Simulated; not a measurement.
# Zr2Cl: what a guessed cell relaxes into

The task: take a trial cell of Zr2Cl to zero force and stress.

Computed with an electronic-structure code (DFT PBE, scalar-relativistic, plane waves, PAW, unless a step's input says otherwise).

1 further run of the same task is left out (it didn't finish).

**1. The structure to begin with**

It takes space group P6/mmm (No. 191, hexagonal). The conventional cell has a = 4.505 Å, b = 4.505 Å, c = 3.178 Å, α = 90.00°, β = 90.00°, γ = 120.00°. Zr (site symmetry -6m2) has 5 Zr at 2.60 to 3.18 Å and 6 Cl at 3.05 Å in its first shell of neighbours. Around Cl (site symmetry 6/mmm) lie 12 Zr at 3.05 Å.

As a file:

```
CELL_PARAMETERS angstrom
4.50453 0.00000 0.00000
-2.25227 3.90104 0.00000
0.00000 0.00000 3.17795
ATOMIC_POSITIONS crystal
Zr 0.33333 0.66667 0.50000
Zr 0.66667 0.33333 0.50000
Cl 0.00000 0.00000 0.00000
```

Recipe of the guess: species swapped into a database cell of DyHg2 (P6/mmm, No. 191), with Cl on the Dy sites and Zr on the Hg sites. Its size is a rough estimate.

**2. The guess as it stands, on a coarse mesh**

The input, input.yaml:

```yaml
crystal:
  lattice:
    - [4.50453254, 0.0, 0.0]
    - [-2.25226627, 3.90103961, 0.0]
    - [0.0, 0.0, 3.1779474]
  atoms:
    - { symbol: Zr, position: [0.33333333, 0.66666667, 0.5] }
    - { symbol: Zr, position: [0.66666667, 0.33333333, 0.5] }
    - { symbol: Cl, position: [0.0, 0.0, 0.0] }
basis:
  ecutwfc: 420
kpoints:
  mp_grid: { grid: [6, 6, 6] }
hamiltonian:
  xc: pbe
scf:
  occupations: { method: gaussian, width: 0.1 }
  lower_state_search: "off"
output:
  forces: true
  stress: true
  eigenvalues: true
```

Run with:

```bash
> dft run input.yaml --threads 1 --pin off --max-ram 2560MiB --backend cpu --events-out ev --progress --plain --runs-dir out
```

Standard output (excerpt; [...] marks lines left out):

```text
[...]
SCF converged after 6 iterations
Free energy (F): -9444.656274 eV
[...]
E sigma→0 (E₀):  -9444.648655 eV
Entropy (-TS):   -0.015240 eV (-5.080 meV/atom)
Fermi energy:    15.098697 eV
[...]
--- Forces (eV/Å), atoms counted from 1 ---
  atom   1  Zr    -0.00000000    -0.00000000     0.00000000
  atom   2  Zr    -0.00000000     0.00000000     0.00000000
  atom   3  Cl    -0.00000000     0.00000000     0.00000000
[...]
--- Stress (GPa, compression-positive) ---
       19.533338       0.000000       0.000000
        0.000000      19.533338      -0.000000
        0.000000      -0.000000      -6.218431
  P = ⅓ Tr σ = 10.9494 GPa (109.494 kbar)
--- Band table (eV; the first three rows and the last of 28) ---
  k-point 0: bands = ["-33.7164", "-33.0428", "-12.5529", "-12.5529", "-11.4577", "-10.9380", "-10.7650", "-10.7650", "-3.0601", "8.3894", "8.3894", "10.7700", "12.0394", "13.6651", "15.5622", "16.1981", "16.1981", "16.4747", "16.4747", "17.8031"]
[...]
```

Run time: 3 s. Hardware: 1 thread of Intel Xeon at 2.50GHz (Skylake/Cascade Lake), shared host; peak memory 0.35 GiB.

From the probe: pressure 10.9 GPa, largest force 0.00 eV/Å, gap on this mesh none (metal). A guess like this is first relaxed loosely on the coarse mesh.

**3. A loose first relaxation**

Changes to input.yaml since step 2:

```diff
@@ -22 +22,6 @@
   eigenvalues: true
+relax:
+  adjacent_minimum: "off"
+  f_tol: 0.04
+  max_steps: 70
+  cell: { stress_tol: 0.4 }
```

Run with:

```bash
> dft run input.yaml --threads 1 --pin off --max-ram 2560MiB --backend cpu --events-out ev --progress --plain --runs-dir out
```

Standard output:

```text
Warning: RAYON_NUM_THREADS=1 ignored (pool sized by the plan → 1); use --threads N
Engine: dft, x86_64-unknown-linux-gnu
Pseudopotentials: kind: paw
Pseudopotential: Zr, paw, valence charge 12, recommended cutoff 420 eV (normal), Zr.paw
Pseudopotential: Cl, paw, valence charge 7, recommended cutoff 420 eV (normal), Cl.paw
Functional definition: PBE
  parameter kappa = 0.804
  parameter beta = 0.06672455060314922
  exchange = pbe_x(kappa = kappa, mu = beta*pi^2/3)
  correlation = pbe_c(beta = beta)
Crystal: 3 atoms, lattice volume = 55.844 Å³
Basis set: ecut = 420 eV, 1085 PW (Γ), exchange–correlation on 64×64×48 points (8 copies of the dense FFT grid, shifted against one another)
Bands: 20, of which v1, the nominal top of the filled ones, is band 16 counted from 1 (15 counted from 0)
Symmetry: 24 space group operations
Space group: P6/mmm (ITA 191), of the structure as read, at distance tolerance 3.8e-5 Å
k-points: 28 of 216
Non-local potential: Zr, projectors of the file, l = 0: 3, l = 1: 2, l = 2: 2, l = 3: 2
Non-local potential: Cl, projectors of the file, l = 0: 2, l = 1: 2, l = 2: 2
PAW form: soft (Blöchl's): semilocal exchange-correlation on the pseudo side does not see the compensation charge
PAW one-centre angular grid: Zr, 590 points (default); XC on 64 Gauss nodes
PAW one-centre angular grid: Cl, 110 points (default); XC on 64 Gauss nodes
Initial density: superposition of atomic densities (neutral atoms: chi_scale 0, normalization atom), corrected by the library's trained network
Initial wavefunctions: pseudopotential atomic-orbital guess
Functional: x = pbe(κ = 0.804, μ = 0.2195149727645171), c = pbe(β = 0.06672455060314922)
SCF iter   1: F=—  HF=-9444.672985 eV  |F-HF|=—  |Δ(HF+E_count)|=         —  Δρ=1.21e-2  dr2=8.55e-2  ethr=1.77e-3  ⟨swp⟩=5.0  Hψ=2495  notcnv=0
preconditioner: auto → none  [metal: Δε(μ)=0.072 eV  Ē_g=7.112 eV  σ=0.100 eV  W_gap=0.37  n_scr=8 (ndim 8)  ℏωp=19.2 eV  f_vac=0.000  D(μ)=2.79/eV (n_scr^D=26)  sad-step TF]
SCF iter   2: F=—  HF=-9444.661371 eV  |F-HF|=—  |Δ(HF+E_count)|=   1.16e-2  Δρ=6.79e-3  dr2=2.81e-2  ethr=2.76e-4  ⟨swp⟩=1.0  Hψ=784  notcnv=0
SCF iter   3: F=—  HF=-9444.656299 eV  |F-HF|=—  |Δ(HF+E_count)|=   5.07e-3  Δρ=5.88e-4  dr2=2.49e-4  ethr=9.06e-5  ⟨swp⟩=2.0  Hψ=654  notcnv=0
SCF iter   4: F=—  HF=-9444.656268 eV  |F-HF|=—  |Δ(HF+E_count)|=   3.13e-5  Δρ=1.59e-4  dr2=1.02e-5  ethr=8.03e-7  ⟨swp⟩=2.8  Hψ=969  notcnv=0
SCF iter   5: F=—  HF=-9444.656274 eV  |F-HF|=—  |Δ(HF+E_count)|=   6.88e-6  Δρ=2.36e-5  dr2=2.37e-7  ethr=3.30e-8  ⟨swp⟩=2.4  Hψ=962  notcnv=0
SCF iter   6: F=-9444.656274 eV  HF=-9444.656274 eV  |F-HF|=2.02e-9  |Δ(HF+E_count)|=   2.53e-8  Δρ=3.19e-6  dr2=4.86e-9  ethr=3.23e-10  ⟨swp⟩=5.1  Hψ=2102  notcnv=0
SCF 1 converged in 6 iterations: F = -9444.656274 eV  dr2 = 4.86e-9
relax step   1: F+E_penalty+E_count = -9444.65627445 eV  Δ(F+E_penalty+E_count) = +0.000e0 eV  max|allowed force component| = 2.082e-17 eV/Å  Δτ_max = 0.0000 Å  P = +10.949 GPa  Ω = 55.844 Å³  (6 SCF iters, dr2 threshold 1.00e-7 eV, accepted)
Crystal: 3 atoms, lattice volume = 59.792 Å³
Basis set: ecut = 420 eV, 1145 PW (Γ), exchange–correlation on 64×64×48 points (8 copies of the dense FFT grid, shifted against one another)
Initial density: handed on by an earlier stage of this run
Initial wavefunctions: those handed on with the density
iter 1 solved again at ethr=1.35e-3 eV; its pass at ethr=3.10e-3 eV (dr2=4.19e-1 eV) is discarded
SCF iter   1: F=—  HF=-9445.304575 eV  |F-HF|=—  |Δ(HF+E_count)|=         —  Δρ=1.85e-2  dr2=4.22e-1  ethr=1.35e-3  ⟨swp⟩=1.0  Hψ=3414  notcnv=0
preconditioner: auto → none  [metal: Δε(μ)=0.016 eV  Ē_g=6.941 eV  σ=0.100 eV  W_gap=0.09  n_scr=8 (ndim 8)  ℏωp=18.6 eV  f_vac=0.000  D(μ)=4.80/eV (n_scr^D=56)]
SCF iter   2: F=—  HF=-9445.196194 eV  |F-HF|=—  |Δ(HF+E_count)|=   1.08e-1  Δρ=5.00e-3  dr2=2.09e-2  ethr=1.35e-3  ⟨swp⟩=2.0  Hψ=855  notcnv=0
SCF iter   3: F=—  HF=-9445.190820 eV  |F-HF|=—  |Δ(HF+E_count)|=   5.37e-3  Δρ=1.99e-3  dr2=1.99e-3  ethr=6.75e-5  ⟨swp⟩=1.1  Hψ=787  notcnv=0
SCF iter   4: F=—  HF=-9445.190526 eV  |F-HF|=—  |Δ(HF+E_count)|=   2.94e-4  Δρ=5.56e-4  dr2=7.59e-5  ethr=6.41e-6  ⟨swp⟩=2.0  Hψ=663  notcnv=0
SCF iter   5: F=—  HF=-9445.190543 eV  |F-HF|=—  |Δ(HF+E_count)|=   1.75e-5  Δρ=9.74e-5  dr2=2.18e-6  ethr=2.45e-7  ⟨swp⟩=2.7  Hψ=939  notcnv=0
SCF iter   6: F=-9445.190544 eV  HF=-9445.190544 eV  |F-HF|=1.00e-8  |Δ(HF+E_count)|=   1.37e-6  Δρ=1.02e-5  dr2=3.64e-8  ethr=9.68e-10  ⟨swp⟩=5.4  Hψ=2506  notcnv=0
SCF 2 converged in 6 iterations: F = -9445.190544 eV  dr2 = 3.64e-8
relax step   2: F+E_penalty+E_count = -9445.19054448 eV  Δ(F+E_penalty+E_count) = -5.343e-1 eV  max|allowed force component| = 6.476e-17 eV/Å  Δτ_max = 0.0000 Å  P = +5.808 GPa  Ω = 59.792 Å³  energy of the carried Pulay correction = -5.860e-4 eV  (6 SCF iters, dr2 threshold 3.00e-7 eV, accepted)
Crystal: 3 atoms, lattice volume = 64.496 Å³
Basis set: ecut = 420 eV, 1289 PW (Γ), exchange–correlation on 64×64×48 points (8 copies of the dense FFT grid, shifted against one another)
iter 1 solved again at ethr=1.50e-3 eV; its pass at ethr=3.10e-3 eV (dr2=4.66e-1 eV) is discarded
SCF iter   1: F=—  HF=-9445.555969 eV  |F-HF|=—  |Δ(HF+E_count)|=         —  Δρ=1.78e-2  dr2=4.72e-1  ethr=1.50e-3  ⟨swp⟩=1.0  Hψ=3185  notcnv=0
preconditioner: auto → none  [metal: Δε(μ)=0.029 eV  Ē_g=6.544 eV  σ=0.100 eV  W_gap=0.16  n_scr=8 (ndim 8)  ℏωp=17.9 eV  f_vac=0.000  D(μ)=6.50/eV (n_scr^D=70)]
SCF iter   2: F=—  HF=-9445.439896 eV  |F-HF|=—  |Δ(HF+E_count)|=   1.16e-1  Δρ=4.75e-3  dr2=3.08e-2  ethr=1.50e-3  ⟨swp⟩=2.0  Hψ=847  notcnv=0
SCF iter   3: F=—  HF=-9445.431807 eV  |F-HF|=—  |Δ(HF+E_count)|=   8.09e-3  Δρ=1.74e-3  dr2=1.81e-3  ethr=9.92e-5  ⟨swp⟩=1.2  Hψ=792  notcnv=0
SCF iter   4: F=—  HF=-9445.431545 eV  |F-HF|=—  |Δ(HF+E_count)|=   2.62e-4  Δρ=4.56e-4  dr2=6.04e-5  ethr=5.85e-6  ⟨swp⟩=2.0  Hψ=695  notcnv=0
SCF iter   5: F=—  HF=-9445.431563 eV  |F-HF|=—  |Δ(HF+E_count)|=   1.78e-5  Δρ=1.08e-4  dr2=2.94e-6  ethr=1.95e-7  ⟨swp⟩=2.4  Hψ=980  notcnv=0
SCF iter   6: F=-9445.431565 eV  HF=-9445.431565 eV  |F-HF|=2.39e-9  |Δ(HF+E_count)|=   1.93e-6  Δρ=1.11e-5  dr2=3.78e-8  ethr=9.68e-10  ⟨swp⟩=5.2  Hψ=2489  notcnv=0
SCF 3 converged in 6 iterations: F = -9445.431565 eV  dr2 = 3.78e-8
relax step   3: F+E_penalty+E_count = -9445.43156488 eV  Δ(F+E_penalty+E_count) = -2.410e-1 eV  max|allowed force component| = 3.701e-17 eV/Å  Δτ_max = 0.0000 Å  P = +2.132 GPa  Ω = 64.496 Å³  energy of the carried Pulay correction = -1.224e-3 eV  (6 SCF iters, dr2 threshold 3.00e-7 eV, accepted)
Crystal: 3 atoms, lattice volume = 67.362 Å³
iter 1 solved again at ethr=5.80e-4 eV; its pass at ethr=3.10e-3 eV (dr2=1.80e-1 eV) is discarded
SCF iter   1: F=—  HF=-9445.524282 eV  |F-HF|=—  |Δ(HF+E_count)|=         —  Δρ=1.06e-2  dr2=1.80e-1  ethr=5.80e-4  ⟨swp⟩=1.1  Hψ=3371  notcnv=0
preconditioner: auto → none  [metal: Δε(μ)=0.023 eV  Ē_g=6.233 eV  σ=0.100 eV  W_gap=0.13  n_scr=8 (ndim 8)  ℏωp=17.5 eV  f_vac=0.000  D(μ)=6.66/eV (n_scr^D=70)]
SCF iter   2: F=—  HF=-9445.481532 eV  |F-HF|=—  |Δ(HF+E_count)|=   4.27e-2  Δρ=2.78e-3  dr2=1.22e-2  ethr=5.80e-4  ⟨swp⟩=2.0  Hψ=824  notcnv=0
SCF iter   3: F=—  HF=-9445.478352 eV  |F-HF|=—  |Δ(HF+E_count)|=   3.18e-3  Δρ=9.48e-4  dr2=5.50e-4  ethr=3.95e-5  ⟨swp⟩=1.4  Hψ=793  notcnv=0
SCF iter   4: F=—  HF=-9445.478273 eV  |F-HF|=—  |Δ(HF+E_count)|=   7.83e-5  Δρ=2.69e-4  dr2=2.24e-5  ethr=1.77e-6  ⟨swp⟩=2.0  Hψ=718  notcnv=0
SCF iter   5: F=—  HF=-9445.478277 eV  |F-HF|=—  |Δ(HF+E_count)|=   3.32e-6  Δρ=6.02e-5  dr2=1.01e-6  ethr=7.21e-8  ⟨swp⟩=2.4  Hψ=971  notcnv=0
SCF iter   6: F=-9445.478277 eV  HF=-9445.478277 eV  |F-HF|=4.88e-9  |Δ(HF+E_count)|=   5.97e-7  Δρ=6.10e-6  dr2=1.69e-8  ethr=9.68e-10  ⟨swp⟩=5.5  Hψ=2487  notcnv=0
SCF 4 converged in 6 iterations: F = -9445.478277 eV  dr2 = 1.69e-8
relax step   4: F+E_penalty+E_count = -9445.47827730 eV  Δ(F+E_penalty+E_count) = -4.671e-2 eV  max|allowed force component| = 2.776e-17 eV/Å  Δτ_max = 0.0000 Å  P = +0.247 GPa  Ω = 67.362 Å³  energy of the carried Pulay correction = -1.592e-3 eV  (6 SCF iters, dr2 threshold 3.00e-7 eV, accepted)
Crystal: 3 atoms, lattice volume = 67.745 Å³
Basis set: ecut = 420 eV, 1313 PW (Γ), exchange–correlation on 64×64×48 points (8 copies of the dense FFT grid, shifted against one another)
iter 1 solved again at ethr=9.70e-6 eV; its pass at ethr=3.10e-3 eV (dr2=3.01e-3 eV) is discarded
SCF iter   1: F=—  HF=-9445.479713 eV  |F-HF|=—  |Δ(HF+E_count)|=         —  Δρ=1.39e-3  dr2=3.08e-3  ethr=9.70e-6  ⟨swp⟩=2.4  Hψ=2941  notcnv=0
preconditioner: auto → none  [metal: Δε(μ)=0.011 eV  Ē_g=6.018 eV  σ=0.100 eV  W_gap=0.06  n_scr=8 (ndim 8)  ℏωp=17.5 eV  f_vac=0.000  D(μ)=6.98/eV (n_scr^D=100)]
SCF iter   2: F=—  HF=-9445.479030 eV  |F-HF|=—  |Δ(HF+E_count)|=   6.83e-4  Δρ=3.87e-4  dr2=2.45e-4  ethr=9.70e-6  ⟨swp⟩=2.0  Hψ=690  notcnv=0
SCF iter   3: F=—  HF=-9445.478966 eV  |F-HF|=—  |Δ(HF+E_count)|=   6.37e-5  Δρ=1.19e-4  dr2=1.06e-5  ethr=7.92e-7  ⟨swp⟩=2.0  Hψ=702  notcnv=0
SCF iter   4: F=—  HF=-9445.478964 eV  |F-HF|=—  |Δ(HF+E_count)|=   1.89e-6  Δρ=3.85e-5  dr2=4.69e-7  ethr=3.43e-8  ⟨swp⟩=2.2  Hψ=834  notcnv=0
iter 5 did not close the SCF: its close was put off for the readings that it lacked (scf_convergence_deferred on its scf_iter line)
SCF iter   5: F=-9445.478964 eV  HF=-9445.478964 eV  |F-HF|=8.04e-9  |Δ(HF+E_count)|=   1.06e-7  Δρ=7.75e-6  dr2=1.77e-8  ethr=1.51e-9  ⟨swp⟩=2.5  Hψ=920  notcnv=0
SCF iter   6: F=-9445.478964 eV  HF=-9445.478964 eV  |F-HF|=7.64e-11  |Δ(HF+E_count)|=   9.75e-9  Δρ=7.22e-7  dr2=2.31e-10  ethr=5.71e-11  ⟨swp⟩=1.9  Hψ=1667  notcnv=0
SCF 5 converged in 6 iterations: F = -9445.478964 eV  dr2 = 2.31e-10
relax step   5: F+E_penalty+E_count = -9445.47896413 eV  Δ(F+E_penalty+E_count) = -6.868e-4 eV  max|allowed force component| = 3.701e-17 eV/Å  Δτ_max = 0.0000 Å  P = +0.002 GPa  Ω = 67.745 Å³  energy of the carried Pulay correction = -1.640e-3 eV  (6 SCF iters, dr2 threshold 3.00e-7 eV, accepted)
Basis set: ecut = 420 eV, 1313 PW (Γ), exchange–correlation on 72×72×48 points (8 copies of the dense FFT grid, shifted against one another)
Initial wavefunctions: pseudopotential atomic-orbital guess (no wavefunctions were taken with the density)
iter 1 solved again at ethr=4.55e-8 eV; its pass at ethr=3.10e-3 eV (dr2=1.41e-5 eV) is discarded
SCF iter   1: F=—  HF=-9445.483848 eV  |F-HF|=—  |Δ(HF+E_count)|=         —  Δρ=3.75e-4  dr2=1.02e-5  ethr=4.55e-8  ⟨swp⟩=3.0  Hψ=3907  notcnv=0
preconditioner: auto → none  [metal: Δε(μ)=0.006 eV  Ē_g=5.993 eV  σ=0.100 eV  W_gap=0.03  n_scr=8 (ndim 8)  ℏωp=17.5 eV  f_vac=0.000  D(μ)=6.95/eV (n_scr^D=100)]
SCF iter   2: F=—  HF=-9445.483909 eV  |F-HF|=—  |Δ(HF+E_count)|=   6.10e-5  Δρ=1.90e-4  dr2=2.55e-6  ethr=3.29e-8  ⟨swp⟩=2.8  Hψ=798  notcnv=0
SCF iter   3: F=—  HF=-9445.483938 eV  |F-HF|=—  |Δ(HF+E_count)|=   2.88e-5  Δρ=8.54e-6  dr2=4.49e-8  ethr=8.23e-9  ⟨swp⟩=2.1  Hψ=936  notcnv=0
iter 4 did not close the SCF: its close was put off for the readings that it lacked (scf_convergence_deferred on its scf_iter line)
SCF iter   4: F=-9445.483938 eV  HF=-9445.483938 eV  |F-HF|=1.31e-9  |Δ(HF+E_count)|=   6.57e-9  Δρ=2.65e-6  dr2=1.56e-9  ethr=1.45e-10  ⟨swp⟩=2.4  Hψ=1004  notcnv=0
iter 5 did not close the SCF: its close was put off for the readings that it lacked (scf_convergence_deferred on its scf_iter line)
SCF iter   5: F=-9445.483938 eV  HF=-9445.483938 eV  |F-HF|=4.91e-11  |Δ(HF+E_count)|=   1.57e-9  Δρ=6.44e-7  dr2=1.45e-10  ethr=5.03e-12  ⟨swp⟩=2.2  Hψ=895  notcnv=0
SCF iter   6: F=-9445.483938 eV  HF=-9445.483938 eV  |F-HF|=0.00e0  |Δ(HF+E_count)|=  8.91e-11  Δρ=7.69e-8  dr2=1.52e-12  ethr=1.00e-12  ⟨swp⟩=2.0  Hψ=1712  notcnv=0
SCF 6 converged in 6 iterations: F = -9445.483938 eV  dr2 = 1.52e-12
relax step   6: F+E_penalty+E_count = -9445.48393805 eV  Δ(F+E_penalty+E_count) = -4.974e-3 eV  max|allowed force component| = 3.701e-17 eV/Å  Δτ_max = 0.0000 Å  P = +0.090 GPa  Ω = 67.745 Å³  stress off target by 1.57e-1 GPa  SCF on the basis re-selected at this cell (its energy is not comparable with the rows above)  (6 SCF iters)
basis re-selected at this cell: Δ(F+E_penalty+E_count) = -4.974e-3 eV, ΔP = +0.088 GPa vs the last step (what re-selecting the basis moved, of the pressure what is left beyond the Pulay correction that the steps carried, after the strain that the cell walked since its last selection, with what the two solves' SCF thresholds leave and, on support functions, any second-order correction that the steps lacked; it is no measure of the basis error at this ecutwfc). The dense FFT grid was sized anew with the basis: this SCF ran on 36×36×24 points, the steps before it on 32×32×24, so part of this shift can come from that change (see relax.cell in the input reference). This SCF's stress stands 1.57e-1 GPa from its target on what of the cell is left free (relax.cell.stress_tol is 4.00e-1 GPa) and its largest allowed force component is 3.70e-17 eV/Å (relax.f_tol is 4.00e-2 eV/Å): within both
SCF converged after 6 iterations
Free energy (F): -9445.483938 eV
Harris-Foulkes:  -9445.483938 eV  (|F-HF|=0.00e0)
Internal energy: -9445.449195 eV  (E = F + TS)
E sigma→0 (E₀):  -9445.466566 eV
Entropy (-TS):   -0.034743 eV (-11.581 meV/atom)
Fermi energy:    11.662116 eV
--- Per-component energies (eV) ---
  E_band       = -223.533879
  E_kinetic    = 825.984166
  E_local      = -1544.853734  (includes V_loc(G=0)·N_el)
  E_nonlocal   = 193.352325
  E_hartree    = 481.020480
  E_xc         = -428.516880
  E_vxc        = -501.482716  (∫ρ·V_xc dr)
  E_paw        = -6568.017085  (= ΣΔE_a)
  E_vpaw       = -158.574999  (= ΣTr[D̂ρ^β])
  E_aug_tail   = 0.000141  (compensation charges beyond the density's cutoff)
  E_ewald      = -2404.418608
  E_smearing   = -0.034743  (= −TS)
  E_closure    = -0.000000  (closes the sum)
  Σ components = -9445.483938   (vs F -9445.483938, Δ=0.00e0)
--- Forces (eV/Å), atoms counted from 1 ---
  atom   1  Zr     0.00000000    -0.00000000     0.00000000
  atom   2  Zr    -0.00000000     0.00000000    -0.00000000
  atom   3  Cl     0.00000000     0.00000000     0.00000000
  max |Σ_I F_I| component: 0.00e0 eV/Å
--- Stress (GPa, compression-positive) ---
        0.156771      -0.000000      -0.000000
       -0.000000       0.156771       0.000000
       -0.000000       0.000000      -0.044592
  P = ⅓ Tr σ = 0.0897 GPa (0.897 kbar)
--- Band table (eV; the first three rows and the last of 28) ---
  k-point 0: bands = ["-37.2126", "-37.0271", "-15.5693", "-15.5693", "-14.8700", "-14.8700", "-14.7733", "-14.6234", "-5.0696", "6.0966", "6.0966", "8.4408", "9.4597", "10.5120", "11.0400", "11.9094", "11.9094", "14.1173", "14.1173", "14.4054"]
  k-point 1: bands = ["-37.1880", "-37.0038", "-15.5401", "-15.5401", "-15.0130", "-14.8476", "-14.8476", "-14.8409", "-4.8726", "6.3028", "6.3028", "7.8272", "9.4517", "11.3303", "11.5411", "11.5411", "12.1861", "13.3199", "13.3199", "13.7840"]
  k-point 2: bands = ["-37.1382", "-36.9567", "-15.4811", "-15.4811", "-15.4682", "-15.2566", "-14.8023", "-14.8023", "-4.4320", "5.9342", "6.7820", "6.7820", "10.4380", "10.4380", "11.1731", "12.6296", "12.8993", "12.8993", "13.0736", "13.0736"]
  k-point 27: bands = ["-37.0238", "-37.0238", "-15.5701", "-15.5701", "-15.5376", "-15.1189", "-15.1189", "-14.6859", "-4.2089", "5.3748", "6.7624", "6.7624", "9.8360", "11.7667", "11.8090", "11.8090", "12.2935", "12.2935", "13.9932", "14.1501"]
--- Relaxed structure (5 steps of the walk, 5 accepted, 1 SCFs on fresh bases) ---
  F+E_penalty+E_count = -9445.48393805 eV   max|allowed force component| = 3.701e-17 eV/Å   (the final SCF, on the basis selected at the relaxed cell)
  cell:  # Å, volume = 67.7446 Å³
    - [5.101773828321952, -7.262975758742922e-33, 1.513119949738109e-34]
    - [-2.550886914160976, 4.4182657396894, -2.499896581062441e-33]
    - [1.0675060216739265e-34, -1.9748861400967643e-33, 3.0053935718088463]
  atoms:
    - { symbol: Zr, position: [0.33333333333333326, 0.6666666666666665, 0.5] }
    - { symbol: Zr, position: [0.6666666666666666, 0.33333333333333326, 0.5] }
    - { symbol: Cl, position: [4.81341738545432e-34, 3.3941640404375137e-35, -1.5442672768404087e-84] }
```

It took 28 s on 1 thread of Intel Xeon at 2.50GHz (Skylake/Cascade Lake), shared host; peak memory 0.38 GiB.

The steps of the relaxation:

| step | E - E(step 1) (eV/cell) | largest force component (eV/Å) | pressure (GPa) | volume (Å³) |
| --- | --- | --- | --- | --- |
| 1 | 0.0000 | 0.0000 | 10.95 | 55.84 |
| 2 | -0.5343 | 0.0000 | 5.81 | 59.79 |
| 3 | -0.7753 | 0.0000 | 2.13 | 64.50 |
| 4 | -0.8220 | 0.0000 | 0.25 | 67.36 |
| 5 | -0.8227 | 0.0000 | 0.00 | 67.74 |
| 6 | -0.8277 | 0.0000 | 0.09 | 67.74 |

Step 1 is the start. Step 6 repeats the geometry before it on a plane-wave basis chosen anew for that cell, so its energy need not be comparable with the rows above.

|  | before | after | change |
| --- | --- | --- | --- |
| a (Å) | 4.505 | 5.102 | +13.3 % |
| b (Å) | 4.505 | 5.102 | +13.3 % |
| c (Å) | 3.178 | 3.005 | -5.4 % |
| volume (Å³/atom) | 18.61 | 22.58 | +21.3 % |
| shortest distance (Å) | 2.601 | 2.946 | +13.3 % |
| space group (0.01 Å) | P6/mmm | P6/mmm | same |

The run keeps the 24 symmetry operations of the start, so it could not have lowered the symmetry.

(Part 1 of 2 ends here.)
